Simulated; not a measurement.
# TlBi2: a listed cell, distorted in several ways, part 2 of 2

How do energy, forces, pressure and gap of TlBi2 change under moves of single atoms, further strains and shifts, swapped elements, distortions that keep the symmetry? Each case is one self-consistent run.

DFT PBE, scalar-relativistic, plane waves, PAW. Earlier steps stand in the parts before.

### 6 A distortion of lower symmetry

The change: strain xx, yy, zz, yz, xz, xy = -5.7, +2.4, -7.6, +0.0, -4.2, +0.0 %; atoms moved by 0.06 Å root mean square, at most 0.07 Å.

input.yaml

```yaml
crystal:
  lattice:
    - [5.3840127525, 0.0, -0.2418190283]
    - [-2.6920063763, 5.0609682516, 0.1209095142]
    - [-0.1437594864, 0.0, 3.1366785948]
  atoms:
    - { symbol: Tl, position: [0.0, 0.0, 0.0] }
    - { symbol: Bi, position: [0.6592347379, 0.3184694658, 0.5] }
    - { symbol: Bi, position: [0.3407652621, 0.6815305342, 0.5] }
basis:
  ecutwfc: 420
kpoints:
  mp_grid: { grid: [8, 8, 12] }
hamiltonian:
  xc: pbe
scf:
  occupations: { method: gaussian, width: 0.1 }
output:
  forces: true
  stress: true
  eigenvalues: true
```

Run with:

```
$ dft run input.yaml --threads 1 --pin off --max-ram 1331MiB --backend cpu --events-out ev --progress --plain --runs-dir out
```

Output, cut to the lines that bear on the results:

```text
Warning: RAYON_NUM_THREADS=1 ignored (pool sized by the plan → 1); use --threads N
[...]
Pseudopotentials: kind: paw
Pseudopotential: Tl, paw, valence charge 13, recommended cutoff 420 eV (normal), Tl.paw
Pseudopotential: Bi, paw, valence charge 15, recommended cutoff 420 eV (normal), Bi.paw
Functional definition: PBE
[...]
Crystal: 3 atoms, lattice volume = 85.293 Å³
Basis set: ecut = 420 eV, 1661 PW (Γ), exchange–correlation on 80×80×48 points (8 copies of the dense FFT grid, shifted against one another)
Bands: 26, of which v1, the nominal top of the filled ones, is band 22 counted from 1 (21 counted from 0)
Symmetry: 4 space group operations
Space group: C2/m (ITA 12), of the structure as read, at distance tolerance 4.4e-5 Å
k-points: 222 of 768
[...]
SCF iter   1: F=—  HF=-36236.935582 eV  |F-HF|=—  |Δ(HF+E_count)|=         —  Δρ=1.10e-3  dr2=1.06e-3  ethr=1.77e-3  ⟨swp⟩=6.2  Hψ=26603  notcnv=0
[...]
SCF iter   6: F=-36236.934483 eV  HF=-36236.934483 eV  |F-HF|=3.67e-8  |Δ(HF+E_count)|=   1.22e-7  Δρ=9.24e-6  dr2=5.49e-8  ethr=2.33e-10  ⟨swp⟩=5.2  Hψ=27812  notcnv=0
[...]
SCF converged after 6 iterations
Free energy (F): -36236.934483 eV
[...]
E sigma→0 (E₀):  -36236.931694 eV
Entropy (-TS):   -0.005577 eV (-1.859 meV/atom)
Fermi energy:    12.400352 eV
[...]
--- Forces (eV/Å), atoms counted from 1 ---
  atom   1  Tl     0.00000000     0.00000000     0.00000000
  atom   2  Bi    -0.00000000     0.26786490     0.00000000
  atom   3  Bi     0.00000000    -0.26786490    -0.00000000
[...]
--- Stress (GPa, compression-positive) ---
        6.876333      -0.000000       1.178651
       -0.000000       6.284936      -0.000000
        1.178651      -0.000000      10.914081
  P = ⅓ Tr σ = 8.0251 GPa (80.251 kbar)
--- Band table (eV; the first three rows and the last of 222) ---
[... band rows left out ...]
[...]
```

It took 14 s on 1 thread of an x86-64 CPU, shared host; peak memory 0.75 GiB.

### 7 One element swapped, cell strained: Tl → Sc, first probe

What differs from the listed cell: Sc takes all sites of Tl, and lengths are scaled by 1.034 as a first guess of the size; strain xx, yy, zz, yz, xz, xy = -1.3, -1.3, -7.3, +0.0, +0.0, +0.0 %.

input.yaml

```yaml
crystal:
  lattice:
    - [5.8265721138, 0.0, 0.0]
    - [-2.9132860569, 5.0459594675, 0.0]
    - [0.0, 0.0, 3.2532993491]
  atoms:
    - { symbol: Sc, position: [0.0, 0.0, 0.0] }
    - { symbol: Bi, position: [0.66666667, 0.33333333, 0.5] }
    - { symbol: Bi, position: [0.33333333, 0.66666667, 0.5] }
basis:
  ecutwfc: 420
kpoints:
  mp_grid: { grid: [6, 6, 6] }
hamiltonian:
  xc: pbe
scf:
  occupations: { method: gaussian, width: 0.1 }
output:
  forces: true
  stress: true
  eigenvalues: true
```

Run with:

```
$ dft run input.yaml --threads 1 --pin off --max-ram 1331MiB --backend cpu --events-out ev --progress --plain --runs-dir out
```

Output, cut to the lines that bear on the results:

```text
Warning: RAYON_NUM_THREADS=1 ignored (pool sized by the plan → 1); use --threads N
[...]
[... 1 set-up line as earlier in the session ...]
Pseudopotential: Sc, paw, valence charge 11, recommended cutoff 420 eV (normal), Sc.paw
[... 2 set-up lines as earlier in the session ...]
[...]
Crystal: 3 atoms, lattice volume = 95.649 Å³
Basis set: ecut = 420 eV, 1895 PW (Γ), exchange–correlation on 80×80×48 points (8 copies of the dense FFT grid, shifted against one another)
Bands: 25, of which v1, the nominal top of the filled ones, is band 21 counted from 1 (20 counted from 0)
[... 1 set-up line as earlier in the session ...]
Space group: P6/mmm (ITA 191), of the structure as read, at distance tolerance 4.6e-5 Å
k-points: 28 of 216
[...]
SCF iter   1: F=—  HF=-26929.018823 eV  |F-HF|=—  |Δ(HF+E_count)|=         —  Δρ=4.56e-3  dr2=3.88e-2  ethr=1.77e-3  ⟨swp⟩=5.2  Hψ=2878  notcnv=0
[...]
SCF iter   6: F=-26929.014784 eV  HF=-26929.014784 eV  |F-HF|=1.04e-8  |Δ(HF+E_count)|=   1.81e-7  Δρ=5.01e-6  dr2=2.20e-8  ethr=2.44e-10  ⟨swp⟩=7.5  Hψ=3479  notcnv=0
[...]
SCF converged after 6 iterations
Free energy (F): -26929.014784 eV
[...]
E sigma→0 (E₀):  -26929.005818 eV
Entropy (-TS):   -0.017933 eV (-5.978 meV/atom)
Fermi energy:    10.002866 eV
[...]
--- Forces (eV/Å), atoms counted from 1 ---
  atom   1  Sc     0.00000000     0.00000000     0.00000000
  atom   2  Bi    -0.00000000     0.00000000     0.00000000
  atom   3  Bi     0.00000000    -0.00000000     0.00000000
[...]
--- Stress (GPa, compression-positive) ---
       -3.870572       0.000000       0.000000
        0.000000      -3.870572      -0.000000
        0.000000      -0.000000      -4.739937
  P = ⅓ Tr σ = -4.1604 GPa (-41.604 kbar)
--- Band table (eV; the first three rows and the last of 28) ---
[... band rows left out ...]
[...]
```

Run time: 2.2 s. Hardware: 1 thread of an x86-64 CPU, shared host; peak memory 0.49 GiB.

### 8 One element swapped, cell strained: Tl → Sc

input.yaml, as its differences from that of step 7:

```diff
@@ -12,3 +12,3 @@
 kpoints:
-  mp_grid: { grid: [6, 6, 6] }
+  mp_grid: { grid: [9, 9, 14] }
 hamiltonian:
```

Run with:

```
$ dft run input.yaml --threads 1 --pin off --max-ram 1331MiB --backend cpu --events-out ev --progress --plain --runs-dir out
```

Output, cut to the lines that bear on the results:

```text
Warning: RAYON_NUM_THREADS=1 ignored (pool sized by the plan → 1); use --threads N
[...]
[... 4 set-up lines as earlier in the session ...]
[...]
Crystal: 3 atoms, lattice volume = 95.649 Å³
Basis set: ecut = 420 eV, 1895 PW (Γ), exchange–correlation on 80×80×48 points (8 copies of the dense FFT grid, shifted against one another)
Bands: 25, of which v1, the nominal top of the filled ones, is band 21 counted from 1 (20 counted from 0)
[... 2 set-up lines as earlier in the session ...]
k-points: 96 of 1134
[...]
SCF iter   1: F=—  HF=-26929.018202 eV  |F-HF|=—  |Δ(HF+E_count)|=         —  Δρ=2.95e-3  dr2=9.80e-3  ethr=1.77e-3  ⟨swp⟩=5.5  Hψ=9962  notcnv=0
[...]
SCF iter   6: F=-26929.016610 eV  HF=-26929.016610 eV  |F-HF|=3.40e-9  |Δ(HF+E_count)|=   9.49e-8  Δρ=6.88e-6  dr2=5.99e-8  ethr=2.44e-10  ⟨swp⟩=7.2  Hψ=11494  notcnv=0
[...]
SCF converged after 6 iterations
Free energy (F): -26929.016610 eV
[...]
E sigma→0 (E₀):  -26929.009471 eV
Entropy (-TS):   -0.014277 eV (-4.759 meV/atom)
Fermi energy:    9.913519 eV
[...]
--- Forces (eV/Å), atoms counted from 1 ---
  atom   1  Sc     0.00000000     0.00000000     0.00000000
  atom   2  Bi    -0.00000000     0.00000000     0.00000000
  atom   3  Bi    -0.00000000     0.00000000     0.00000000
[...]
--- Stress (GPa, compression-positive) ---
       -4.887493       0.000000       0.000000
        0.000000      -4.887493      -0.000000
        0.000000      -0.000000      -2.252657
  P = ⅓ Tr σ = -4.0092 GPa (-40.092 kbar)
--- Band table (eV; the first three rows and the last of 96) ---
[... band rows left out ...]
[...]
```

It took 6.4 s on 1 thread of an x86-64 CPU, shared host; peak memory 0.61 GiB.

### 9 A distortion of lower symmetry

The change: strain xx, yy, zz, yz, xz, xy = +2.3, -0.1, -4.9, +0.0, +1.4, +0.0 %; atoms moved by 0.06 Å root mean square, at most 0.08 Å.

input.yaml

```yaml
crystal:
  lattice:
    - [5.8412196926, 0.0, 0.0824331154]
    - [-2.9206098463, 4.9406349796, -0.0412165577]
    - [0.0490058306, 0.0, 3.2284118081]
  atoms:
    - { symbol: Tl, position: [-0.0030619677, -0.0061239355, 0.0] }
    - { symbol: Bi, position: [0.6751404112, 0.3502808124, 0.5] }
    - { symbol: Bi, position: [0.3279215565, 0.655843123, 0.5] }
basis:
  ecutwfc: 420
kpoints:
  mp_grid: { grid: [8, 8, 12] }
hamiltonian:
  xc: pbe
scf:
  occupations: { method: gaussian, width: 0.1 }
output:
  forces: true
  stress: true
  eigenvalues: true
  populations: true
```

Run with:

```
$ dft run input.yaml --threads 1 --pin off --max-ram 1331MiB --backend cpu --events-out ev --progress --plain --runs-dir out
```

Output, cut to the lines that bear on the results:

```text
Warning: RAYON_NUM_THREADS=1 ignored (pool sized by the plan → 1); use --threads N
[...]
[... 4 set-up lines as earlier in the session ...]
[...]
Crystal: 3 atoms, lattice volume = 93.150 Å³
Basis set: ecut = 420 eV, 1817 PW (Γ), exchange–correlation on 80×80×48 points (8 copies of the dense FFT grid, shifted against one another)
Bands: 26, of which v1, the nominal top of the filled ones, is band 22 counted from 1 (21 counted from 0)
Symmetry: 2 space group operations
Space group: C2 (ITA 5), of the structure as read, at distance tolerance 4.5e-5 Å
k-points: 222 of 768 (time reversal used)
[...]
SCF iter   1: F=—  HF=-36237.202090 eV  |F-HF|=—  |Δ(HF+E_count)|=         —  Δρ=1.18e-3  dr2=1.78e-3  ethr=1.77e-3  ⟨swp⟩=6.2  Hψ=26191  notcnv=0
[...]
SCF iter   6: F=-36237.200317 eV  HF=-36237.200317 eV  |F-HF|=4.51e-8  |Δ(HF+E_count)|=   1.11e-7  Δρ=8.93e-6  dr2=6.06e-8  ethr=2.33e-10  ⟨swp⟩=7.2  Hψ=29789  notcnv=0
[...]
SCF converged after 6 iterations
Free energy (F): -36237.200317 eV
[...]
E sigma→0 (E₀):  -36237.195426 eV
Entropy (-TS):   -0.009782 eV (-3.261 meV/atom)
Fermi energy:    10.987376 eV
[...]
--- Forces (eV/Å), atoms counted from 1 ---
  atom   1  Tl    -0.00000000     0.08858226    -0.00000000
  atom   2  Bi    -0.00000000    -0.23914244    -0.00000000
  atom   3  Bi     0.00000000     0.15055704     0.00000000
[...]
--- Stress (GPa, compression-positive) ---
        1.640994       0.000000      -0.167188
        0.000000       1.271015      -0.000000
       -0.167188      -0.000000       4.528303
  P = ⅓ Tr σ = 2.4801 GPa (24.801 kbar)
--- Band table (eV; the first three rows and the last of 222) ---
[... band rows left out ...]
[...]
--- Löwdin populations: 3 sites ---
  site symbol       q [e]
     0     Tl     13.1975
     1     Bi     14.8531
     2     Bi     14.8547
  spilling = 0.002205 (of n_electrons = 43.000000)
```

Run time: 32 s. Hardware: 1 thread of an x86-64 CPU, shared host; peak memory 0.76 GiB.

Site by site:

```csv
atom,Löwdin electrons
Tl1,13.20
Bi2,14.85
Bi3,14.85
```

Sizes of the forces (eV/Å): Tl1 0.09, Bi2 0.24, Bi3 0.15.

### 10 Results

What follows sums up all 2 parts.

| step | case | energy (meV/atom) | pressure (GPa) | largest force (eV/Å) | gap on the mesh (eV) |
| --- | --- | --- | --- | --- | --- |
| 2 | a distortion that keeps the symmetry | +0.0 | 6.0 | 0.00 | 0.00 |
| 3 | a change within a subgroup | -8.3 | -3.2 | 0.03 | 0.00 |
| 4 | a distortion of lower symmetry | -22.8* | 0.8 | 0.55 | 0.00 |
| 5 | one atom moved | -57.1 | 0.9 | 0.02 | 0.00 |
| 6 | a distortion of lower symmetry | +64.2* | 8.0 | 0.27 | 0.00 |
| 8 | one element swapped, cell strained: Tl → Sc | n/a | -4.0 | 0.00 | 0.00 |
| 9 | a distortion of lower symmetry | -23.7* | 2.5 | 0.24 | 0.00 |

Energies are counted from step 2, with the smearing taken to zero; a star marks another k mesh, which can shift energies by itself, so starred rows don't rank against the others. Other atoms or functionals have another zero of energy (n/a). A gap of 0.00 means none on the mesh at this level.

What this shows: Among the distorted cells of the listed formula and level the largest force, 0.55 eV/Å, comes in step 4, shared by 2 atoms. The pressure is 8.0 GPa in the smallest cell and -3.2 GPa in the largest; between them shape and moved atoms count too. The distorted cells of the listed formula and level show no gap on the mesh. The runs treat Bi, Tl without spin-orbit coupling.
